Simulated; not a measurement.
# ZrOF2: further runs on a relaxed guess, part 3 of 4

Aim: for this structure of ZrOF2, get the carriers' masses and see how the gap depends on the level of theory.

DFT PBE, scalar-relativistic, plane waves, PAW.

## (6) Eigenvalues a small step from each edge (r2SCAN)

input.yaml reads:

```yaml
crystal:
  lattice:
    - [3.9106704806, 0.0, 0.0]
    - [0.0, 4.2311759952, 0.0]
    - [0.0, 0.0, 8.4493717304]
  atoms:
    - { symbol: Zr, position: [0.0, 0.4691213702, 0.4330892414] }
    - { symbol: Zr, position: [0.0, 0.5308786298, 0.9330892414] }
    - { symbol: O, position: [0.5, 0.4175778377, 0.4598132226] }
    - { symbol: O, position: [0.5, 0.5824221623, 0.9598132226] }
    - { symbol: F, position: [0.0, 0.0414391956, 0.9190988102] }
    - { symbol: F, position: [0.0, 0.9585608044, 0.4190988102] }
    - { symbol: F, position: [0.0, 0.5242620014, 0.6877426425] }
    - { symbol: F, position: [0.0, 0.4757379986, 0.1877426425] }
basis:
  ecutwfc: 500
kpoints:
  mp_grid: { grid: [6, 6, 4] }
hamiltonian:
  xc: r2scan
scf:
  occupations: { method: gaussian, width: 0.02 }
output:
  forces: false
  stress: false
  eigenvalues: true
  eigenstates:
    kpoints:
      - [0.125, 0.0, 0.0]
      - [0.137448051, 0.0, 0.0]
      - [0.112551949, 0.0, 0.0]
      - [0.125, 0.013468251, 0.0]
      - [0.125, -0.013468251, 0.0]
      - [0.125, 0.0, 0.026895186]
      - [0.125, 0.0, -0.026895186]
      - [0.133802101, 0.009523492, 0.0]
      - [0.116197899, -0.009523492, 0.0]
      - [0.133802101, 0.0, 0.019017768]
      - [0.116197899, 0.0, -0.019017768]
      - [0.125, 0.009523492, 0.019017768]
      - [0.125, -0.009523492, -0.019017768]
      - [0.132186885, 0.007775899, 0.015527943]
      - [0.117813115, -0.007775899, -0.015527943]
      - [0.286458, 0.0, 0.0]
      - [0.298906051, 0.0, 0.0]
      - [0.274009949, 0.0, 0.0]
      - [0.286458, 0.013468251, 0.0]
      - [0.286458, -0.013468251, 0.0]
      - [0.286458, 0.0, 0.026895186]
      - [0.286458, 0.0, -0.026895186]
      - [0.295260101, 0.009523492, 0.0]
      - [0.277655899, -0.009523492, 0.0]
      - [0.295260101, 0.0, 0.019017768]
      - [0.277655899, 0.0, -0.019017768]
      - [0.286458, 0.009523492, 0.019017768]
      - [0.286458, -0.009523492, -0.019017768]
      - [0.293644885, 0.007775899, 0.015527943]
      - [0.279271115, -0.007775899, -0.015527943]
    e_range: [-5.784876, 5.784876]
checkpoint:
  read: start.run
  write: ck
  compress: false
  write_wavefunctions: false
  write_every: 100000
```

The run is started by

```
$ dft run input.yaml --threads 1 --pin off --max-ram 2560MiB --backend cpu --events-out ev --progress --plain --runs-dir out
```

Output:

```text
Warning: RAYON_NUM_THREADS=1 ignored (pool sized by the plan → 1); use --threads N
Engine: dft, x86_64-unknown-linux-gnu
Pseudopotentials: kind: paw
Pseudopotential: Zr, paw, valence charge 12, recommended cutoff 500 eV (meta_gga), Zr.paw
Pseudopotential: O, paw, valence charge 6, recommended cutoff 500 eV (meta_gga), O.paw
Pseudopotential: F, paw, valence charge 7, recommended cutoff 500 eV (meta_gga), F.paw
Functional definition: r2SCAN
  parameter k0 = 0.174
  parameter k1 = 0.065
  parameter a1 = 4.9479
  exchange = r2scan_x(k0 = k0, k1 = k1, a1 = a1)
  correlation = r2scan_c
Crystal: 8 atoms, lattice volume = 139.810 Å³
Basis set: ecut = 500 eV, 3547 PW (Γ), exchange–correlation on 120×128×256 points (64 copies of the dense FFT grid, shifted against one another)
Bands: 40, of which v1, the nominal top of the filled ones, is band 32 counted from 1 (31 counted from 0)
Symmetry: 4 space group operations
Space group: Pmc21 (ITA 26), of the structure as read, at distance tolerance 5.2e-5 Å
k-points: 48 of 144 (time reversal used)
Non-local potential: Zr, projectors of the file, l = 0: 3, l = 1: 2, l = 2: 2, l = 3: 2
Non-local potential: O, projectors of the file, l = 0: 2, l = 1: 2, l = 2: 1
Non-local potential: F, projectors of the file, l = 0: 2, l = 1: 2, l = 2: 1
PAW form: soft (Blöchl's): semilocal exchange-correlation on the pseudo side does not see the compensation charge
PAW frozen core: Zr, regenerated for the run's functional (the file was generated under x = pbe(κ = 0.804, μ = 0.2195149727645171), c = pbe(β = 0.06672455060314922))
PAW frozen core: O, regenerated for the run's functional (the file was generated under x = pbe(κ = 0.804, μ = 0.2195149727645171), c = pbe(β = 0.06672455060314922))
PAW frozen core: F, regenerated for the run's functional (the file was generated under x = pbe(κ = 0.804, μ = 0.2195149727645171), c = pbe(β = 0.06672455060314922))
PAW one-centre angular grid: Zr, 590 points (default); XC on 160 Gauss nodes
PAW one-centre angular grid: O, 302 points (default); XC on 160 Gauss nodes
PAW one-centre angular grid: F, 302 points (default); XC on 160 Gauss nodes
Initial density: read from a saved state, or passed on in memory by an earlier SCF of this step, an earlier step, the calling program or the single point that the run made first
Stability of the state it starts from, as read at its close in the unpolarized treatment: not read negative (Ritz values of 1 − χ₀K, real part plus size of imaginary part, from 0.96 to 1.2, by its mixing steps under the symmetry group of the SCF that read it)
Initial wavefunctions: pseudopotential atomic-orbital guess
Functional: x = r2scan, c = r2scan; τ floored in thin density (d = 2e-4 eV/Å³)
iter 1 solved again at ethr=7.47e-8 eV; its pass at ethr=3.10e-3 eV (dr2=4.78e-5 eV) is discarded
SCF iter   1: F=—  HF=-12779.713548 eV  |F-HF|=—  |Δ(HF+E_count)|=         —  Δρ=2.82e-6  dr2=1.06e-8  dr2_τ=4.58e-10  ethr=7.47e-8  ⟨swp⟩=3.1  Hψ=12690  notcnv=0
eigensolver tolerance schedule: the retry pair's looser diagonalisation over-reported the residual by 4522.96 of it (diagonalisation noise at 0.12 of the residual, at the tolerance the schedule requests for it); recorded, not acted on — ethr = c·dr2/N_el stays at c = 1.0e-1
preconditioner: auto → Resta (q_TF=auto, 2.395 Å⁻¹)  ε∞=2.9  [insulator: Δε(μ)=4.333 eV  Ē_g=17.663 eV  σ=0.020 eV  W_gap=1.00  n_scr=38 (ndim 8)  ℏωp=24.3 eV  f_vac=0.276  D(μ)=0.00/eV (n_scr^D=0)  ε∞_Penn≈2.9]
SCF iter   2: F=-12779.713548 eV  HF=-12779.713548 eV  |F-HF|=2.30e-9  |Δ(HF+E_count)|=   1.59e-9  Δρ=1.17e-6  dr2=1.71e-9  dr2_τ=4.56e-10  ethr=1.65e-11  ⟨swp⟩=5.4  Hψ=6141  notcnv=0
SCF 1 converged in 2 iterations: F = -12779.713548 eV  dr2 = 1.71e-9
NSCF: frozen V_eff on 30 k-points
SCF converged after 2 iterations
Free energy (F): -12779.713548 eV
Harris-Foulkes:  -12779.713548 eV  (|F-HF|=2.30e-9)
Internal energy: -12779.713548 eV  (E = F + TS)
E sigma→0 (E₀):  -12779.713548 eV
Fermi energy:    4.550433 eV
--- Per-component energies (eV) ---
  E_band       = -725.033378
  E_kinetic    = 1847.280521
  E_local      = -6078.349781  (includes V_loc(G=0)·N_el)
  E_nonlocal   = 534.836299
  E_hartree    = 2252.849985
  E_xc         = -775.699239
  E_vxc        = -1100.085694  (∫ρ·V_xc dr)
  E_paw        = -7070.546467  (= ΣΔE_a)
  E_vpaw       = -508.207561  (= ΣTr[D̂ρ^β])
  E_aug_tail   = 0.006358  (compensation charges beyond the density's cutoff)
  E_vtau       = 73.786369  (kinetic-family band-sum trace: ∫τ·v_τ [+ j·A + Jᵃ·Aᵃ] dr)
  E_ewald      = -3489.572293
  E_core_change = -0.518931  (= ΣΔE_core)
  E_smearing   = -0.000000  (= −TS)
  E_closure    = 0.000000  (closes the sum)
  Σ components = -12779.713548   (vs F -12779.713548, Δ=0.00e0)
--- Band table (eV; the first three rows and the last of 48) ---
  k-point 0: bands = ["-46.7746", "-46.7702", "-24.9416", "-24.2574", "-24.2368", "-24.2193", "-23.9968", "-23.9923", "-21.3072", "-21.2895", "-21.2792", "-20.1220", "-14.1732", "-14.1639", "-3.5273", "-1.8575", "-1.7624", "-1.7118", "-1.3749", "-1.3563", "-1.3024", "-1.1474", "-1.0206", "-0.9853", "-0.9847", "-0.8460", "1.8374", "2.0347", "2.0620", "2.1800", "2.2370", "2.3237", "6.7458", "6.9390", "7.2751", "7.6672", "8.0397", "8.2083", "8.4884", "8.9362"]
  k-point 1: bands = ["-46.7739", "-46.7708", "-24.8594", "-24.3760", "-24.2360", "-24.2309", "-23.9962", "-23.9930", "-21.2930", "-21.2900", "-21.0975", "-20.2778", "-14.1719", "-14.1653", "-3.2807", "-2.0381", "-1.7695", "-1.7652", "-1.3708", "-1.3174", "-1.2973", "-1.1663", "-1.0535", "-1.0356", "-0.9766", "-0.8824", "1.8698", "2.0110", "2.0828", "2.1657", "2.2444", "2.3033", "6.8813", "7.0067", "7.2439", "7.5354", "8.0828", "8.4001", "8.4311", "9.1860"]
  k-point 2: bands = ["-46.7724", "-46.7724", "-24.6392", "-24.6392", "-24.2341", "-24.2341", "-23.9946", "-23.9946", "-21.2912", "-21.2912", "-20.6696", "-20.6696", "-14.1685", "-14.1685", "-2.6642", "-2.6642", "-1.7722", "-1.7722", "-1.3193", "-1.3193", "-1.2313", "-1.2313", "-1.0828", "-1.0828", "-0.9441", "-0.9441", "1.9445", "1.9445", "2.1274", "2.1274", "2.2676", "2.2676", "7.1442", "7.1442", "7.2092", "7.2092", "8.2182", "8.2182", "8.8764", "8.8764"]
  k-point 47: bands = ["-46.7602", "-46.7602", "-24.9230", "-24.9230", "-24.6153", "-24.6153", "-24.4079", "-24.4079", "-20.6635", "-20.6635", "-20.1101", "-20.1101", "-12.5437", "-12.5437", "-3.4989", "-3.4989", "-2.6244", "-2.6244", "-2.0770", "-2.0770", "-1.9056", "-1.9056", "-1.5202", "-1.5202", "-1.0018", "-1.0018", "-0.6791", "-0.6791", "1.6156", "1.6156", "1.9117", "1.9117", "8.0036", "8.0036", "9.4116", "9.4116", "9.9536", "9.9536", "11.1467", "11.1467"]
```

Run time: 21 s. Hardware: 1 thread of AMD EPYC 9R45 (Zen 5), shared host; peak memory 0.69 GiB.

The search puts the valence top at k = (0.125, 0.000, 0.000) and the conduction bottom at (0.286, 0.000, 0.000), 4.28 eV apart.

Curvature masses (electron masses; step 0.02 1/Å; n/a where the band is flat or the point is no extremum):

| carrier | band | x | y | z | [110] | [101] | [011] | [111] |
| --- | --- | --- | --- | --- | --- | --- | --- | --- |
| hole | 32 | 0.37 | 11.16 | 7.40 | 0.71 | 0.70 | 8.87 | 1.02 |
| electron | 33 | 8.82 | 1.15 | 0.94 | 2.04 | 1.69 | 1.03 | 1.46 |

[end of part 3 of 4]
